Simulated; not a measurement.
# LiF: stress in a strained cell

Aim: deform LiF (equal xy, yz and zx engineering shear strains of -1 %) and compute stress, forces and field gradients with LAPW, PAW and all-electron datasets made for the crystal.

Computed with an electronic-structure code (DFT LDA, scalar-relativistic, unless a step's input says otherwise).

## 1. The system as given

It takes space group Fm-3m (No. 225, cubic). The conventional cell has a = 4.028 Å, b = 4.028 Å, c = 4.028 Å, α = 90.00°, β = 90.00°, γ = 90.00°. Li (site symmetry m-3m) is surrounded by 6 F at 2.01 Å. F (site symmetry m-3m) has 6 Li at 2.01 Å as nearest neighbours.

Structure file:

```
CELL_PARAMETERS angstrom
0.00000 2.01400 2.01400
2.01400 0.00000 2.01400
2.01400 2.01400 0.00000
ATOMIC_POSITIONS crystal
Li 0.00000 0.00000 0.00000
F 0.50000 0.50000 0.50000
```

Atoms are numbered in the order of the input: Li1, F2.

## 2. The deformed structure

Space group Fm-3m before, R-3m after.

## 3. LAPW, all electrons

File input.yaml:

```yaml
crystal:
  lattice:
    - [-0.02014, 2.00393, 2.00393]
    - [2.00393, -0.02014, 2.00393]
    - [2.00393, 2.00393, -0.02014]
  atoms:
    - { symbol: Li, position: [0.0, 0.0, 0.0] }
    - { symbol: F, position: [0.5, 0.5, 0.5] }
kpoints:
  mp_grid: { grid: [10, 10, 10] }
  band_path:
    path:
      - [0.0, 0.0, 0.0]
      - [0.5, 0.5, 0.5]
      - [0.2525443832, 0.5, 0.7474556168]
      - [-0.2525443832, 0.2525443832, 0.5]
      - [0.0, 0.0, 0.5]
      - [0.0, 0.0, 0.0]
      - [-0.3762721916, 0.0, 0.3762721916]
      - [0.0, 0.3762721916, 0.6237278084]
      - [0.0, 0.5, 0.5]
    npoints: 5
scf:
  occupations: { method: fermi_dirac, width: 0.03 }
hamiltonian:
  xc: lda
  pseudopotentials: { kind: all_electron, lapw: { basis_error: 0.00025 } }
output:
  forces: true
  stress: true
  eigenvalues: true
```

The run is started by

```
$ dft run input.yaml --threads 1 --pin off --max-ram 3072MiB --backend cpu --events-out ev --progress --plain --runs-dir out
```

Standard output (excerpt; [...] marks lines left out):

```text
LAPW: plane waves up to 9.423 Å⁻¹, error target 2.5e-4 eV per atom; small_component_spin mean_spin; Li in spheres of 0.896 Å, 3 of its electrons in bands, Dirac shells []; F in spheres of 1.118 Å, 7 of its electrons in bands, Dirac shells []
[...]
Pseudopotentials: kind: all_electron
Pseudopotential: Li, LAPW, valence charge 3, Koelling and Harmon's equation, gaussian nucleus
Pseudopotential: F, LAPW, valence charge 7, Koelling and Harmon's equation, gaussian nucleus
Functional definition: SPW92
[...]
Crystal: 2 atoms, lattice volume = 16.337 Å³
Basis set: ecut = 338.27654324529806 eV, 253 PW (Γ), exchange–correlation at level 2
Bands: 9, of which v1, the nominal top of the filled ones, is band 5 counted from 1 (4 counted from 0)
Symmetry: 12 space group operations
Space group: R-3m (ITA 166), of the structure as read, at distance tolerance 2.5e-5 Å
k-points: 116 of 1000
[...]
SCF iter   1: F=—  HF=-2909.616416 eV  |F-HF|=—  |Δ(HF+E_count)|=         —  Δρ=4.95e-2  dr2=3.59e-1  ethr=3.60e-3  ⟨swp⟩=2.0  Hψ=7330  notcnv=0
[...]
SCF iter   6: F=-2909.143586 eV  HF=-2909.143586 eV  |F-HF|=6.93e-10  |Δ(HF+E_count)|=   2.16e-7  Δρ=5.04e-6  dr2=3.28e-9  ethr=4.19e-8  ⟨swp⟩=2.0  Hψ=2668  notcnv=0
[...]
NSCF: frozen V_eff on 41 k-points
SCF converged after 6 iterations
Free energy (F): -2909.143586 eV
[...]
E sigma→0 (E₀):  -2909.143586 eV
Fermi energy:    4.934436 eV
[...]
--- Forces (eV/Å), atoms counted from 1 ---
  atom   1  Li    -0.00000000    -0.00000000    -0.00000000
  atom   2  F      0.00000000    -0.00000000     0.00000000
[...]
--- Stress (GPa, compression-positive) ---
       -6.379661       0.595396       0.595396
        0.595396      -6.379661       0.595396
        0.595396       0.595396      -6.379661
  P = ⅓ Tr σ = -6.3797 GPa (-63.797 kbar)
--- Band table (eV; the first three rows and the last of 116) ---
  k-point 0: bands = ["-39.2628", "-19.1152", "0.4394", "0.4394", "0.5196", "9.2861", "23.8725", "23.8725", "24.0381"]
[...]
```

It took 11 s on 1 thread of Arm Neoverse V1, shared host; peak memory 0.33 GiB.

Read from it: pressure -6.38 GPa; gap 8.77 eV, direct at Γ.

## 4. PAW on the default files

File input.yaml:

```yaml
crystal:
  lattice:
    - [-0.02014, 2.00393, 2.00393]
    - [2.00393, -0.02014, 2.00393]
    - [2.00393, 2.00393, -0.02014]
  atoms:
    - { symbol: Li, position: [0.0, 0.0, 0.0] }
    - { symbol: F, position: [0.5, 0.5, 0.5] }
kpoints:
  mp_grid: { grid: [10, 10, 10] }
scf:
  occupations: { method: fermi_dirac, width: 0.03 }
hamiltonian:
  xc: lda
  pseudopotentials: { kind: paw }
output:
  forces: true
  stress: true
  eigenvalues: true
  efg: { contact_densities: true }
```

The run is started by

```
$ dft run input.yaml --threads 1 --pin off --max-ram 3072MiB --backend cpu --events-out ev --progress --plain --runs-dir out
```

Standard output (excerpt; [...] marks lines left out):

```text
[...]
Pseudopotentials: kind: paw
Pseudopotential: Li, paw, valence charge 3, recommended cutoff 420 eV (normal)
Pseudopotential: F, paw, valence charge 7, recommended cutoff 420 eV (normal)
[... 1 set-up line as earlier in the session ...]
[...]
Crystal: 2 atoms, lattice volume = 16.337 Å³
Basis set: ecut = 420 eV, 331 PW (Γ)
Bands: 9, of which v1, the nominal top of the filled ones, is band 5 counted from 1 (4 counted from 0)
[... 2 set-up lines as earlier in the session ...]
k-points: 116 of 1000
[...]
SCF iter   1: F=—  HF=-998.686335 eV  |F-HF|=—  |Δ(HF+E_count)|=         —  Δρ=2.12e-2  dr2=5.05e-2  ethr=1.77e-3  ⟨swp⟩=4.9  Hψ=6495  notcnv=0
[...]
SCF iter   6: F=-998.665453 eV  HF=-998.665453 eV  |F-HF|=9.28e-11  |Δ(HF+E_count)|=   7.76e-8  Δρ=1.23e-6  dr2=1.64e-10  ethr=1.00e-9  ⟨swp⟩=3.9  Hψ=3414  notcnv=0
[...]
E sigma→0 (E₀):  -998.665453 eV
Fermi energy:    5.062197 eV
[...]
--- Forces (eV/Å), atoms counted from 1 ---
  atom   1  Li     0.00000000     0.00000000     0.00000000
  atom   2  F      0.00000000     0.00000000    -0.00000000
[...]
--- Stress (GPa, compression-positive) ---
       -6.451638       0.598235       0.598235
        0.598235      -6.451638       0.598235
        0.598235       0.598235      -6.451638
  P = ⅓ Tr σ = -6.4516 GPa (-64.516 kbar)
--- PAW observables at the nuclei: V_zz in 10²¹ V/m², potentials from the cell's mean, atoms counted from 1 ---
  atom   1  Li V_zz =    +0.010133   η = 0.0000   by run symmetry: allowed
            electrostatic potential = -165.529256 V   contact ρ = 91.284638 e/Å³
  atom   2  F  V_zz =    -0.258711   η = 0.0000   by run symmetry: allowed
            electrostatic potential = -734.456116 V   contact ρ = 3083.478807 e/Å³
--- Band table (eV; the first three rows and the last of 116) ---
  k-point 0: bands = ["-39.1193", "-18.9982", "0.5557", "0.5557", "0.6357", "9.4249", "23.9761", "23.9761", "24.1417"]
[...]
```

Run time: 1.9 s. Hardware: 1 thread of Arm Neoverse V1, shared host; peak memory 0.29 GiB.

Result: pressure -6.45 GPa; gap on the k mesh 8.79 eV; Vzz Li1 0.01 (η = 0.00), F2 -0.26 (η = 0.00) (10²¹ V/m²).

## 5. Datasets made for this crystal

Changes to input.yaml since step 4:

```diff
@@ -14,3 +14,3 @@
   xc: lda
-  pseudopotentials: { kind: paw }
+  pseudopotentials: { kind: all_electron, datasets: crystal }
 output:
```

The run is started by

```
$ dft run input.yaml --threads 1 --pin off --max-ram 3072MiB --backend cpu --events-out ev --progress --plain --runs-dir out
```

Standard output (excerpt; [...] marks lines left out):

```text
[...]
[... 1 set-up line as earlier in the session ...]
Pseudopotential: Li, paw, valence charge 3, recommended cutoff 380 eV (normal), Koelling and Harmon's equation, gaussian nucleus
Pseudopotential: F, paw, valence charge 7, recommended cutoff 380 eV (normal), Koelling and Harmon's equation, gaussian nucleus
[... 1 set-up line as earlier in the session ...]
[...]
Crystal: 2 atoms, lattice volume = 16.337 Å³
Basis set: ecut = 380 eV, 283 PW (Γ)
Bands: 8, of which v1, the nominal top of the filled ones, is band 4 counted from 1 (3 counted from 0)
[... 2 set-up lines as earlier in the session ...]
k-points: 116 of 1000
[...]
SCF iter   1: F=—  HF=-2909.552563 eV  |F-HF|=—  |Δ(HF+E_count)|=         —  Δρ=9.34e-2  dr2=1.31e0  ethr=1.45e-2  ⟨swp⟩=2.3  Hψ=5491  notcnv=0
[...]
--- Forces (eV/Å), atoms counted from 1 ---
  atom   1  Li     0.00000000     0.00000000    -0.00000000
  atom   2  F      0.00000000    -0.00000000     0.00000000
[...]
--- Stress (GPa, compression-positive) ---
       -6.380072       0.595383       0.595383
        0.595383      -6.380072       0.595383
        0.595383       0.595383      -6.380072
  P = ⅓ Tr σ = -6.3801 GPa (-63.801 kbar)
  It holds what live shells' own plane waves past their cutoff add
--- PAW observables at the nuclei: V_zz in 10²¹ V/m², potentials from the cell's mean, atoms counted from 1 ---
  atom   1  Li V_zz =    +0.010391   η = 0.0000   by run symmetry: allowed
            electrostatic potential = -165.193764 V   contact ρ = 91.290937 e/Å³
  atom   2  F  V_zz =    -0.253934   η = 0.0000   by run symmetry: allowed
            electrostatic potential = -732.411379 V   contact ρ = 3084.467511 e/Å³
--- Band table (eV; the first three rows and the last of 116) ---
  k-point 0: bands = ["-19.1152", "0.4395", "0.4395", "0.5196", "9.2862"]
[...]
```

Wall time 5.8 s (1 thread of Arm Neoverse V1, shared host); peak memory 0.39 GiB.

Read from it: pressure -6.38 GPa; gap on the k mesh 8.77 eV; Vzz Li1 0.01 (η = 0.00), F2 -0.25 (η = 0.00) (10²¹ V/m²).

## 6. Stress and forces compared

Stress (GPa, compression positive):

```csv
method,xx,yy,zz,yz,xz,xy
LAPW,-6.38,-6.38,-6.38,0.60,0.60,0.60
PAW,-6.45,-6.45,-6.45,0.60,0.60,0.60
crystal datasets,-6.38,-6.38,-6.38,0.60,0.60,0.60
```

```
          method  pressure (GPa)  gap on the k mesh (eV)  Vzz Li1 (10²¹ V/m²)  Vzz F2 (10²¹ V/m²)  SCF cycles, all passes
            LAPW           -6.38                    8.77                    –                   –                       6
             PAW           -6.45                    8.79                 0.01               -0.26                       6
crystal datasets           -6.38                    8.77                 0.01               -0.25                       7
```

## 7. Summary of results

| quantity | value |
| --- | --- |
| pressure | LAPW -6.38, PAW -6.45, crystal datasets -6.38 GPa |
| largest shear or deviatoric stress (LAPW) | 0.60 GPa |

**Reading.** The largest part of the stress beyond the pressure is 0.60 GPa in size; the atoms are carried along and not relaxed. No run of the undeformed cell stands beside it, so the pressure holds what the given cell had before the change. PAW: stress within 0.07 GPa of LAPW. Crystal datasets: stress within 0.01 GPa of LAPW.
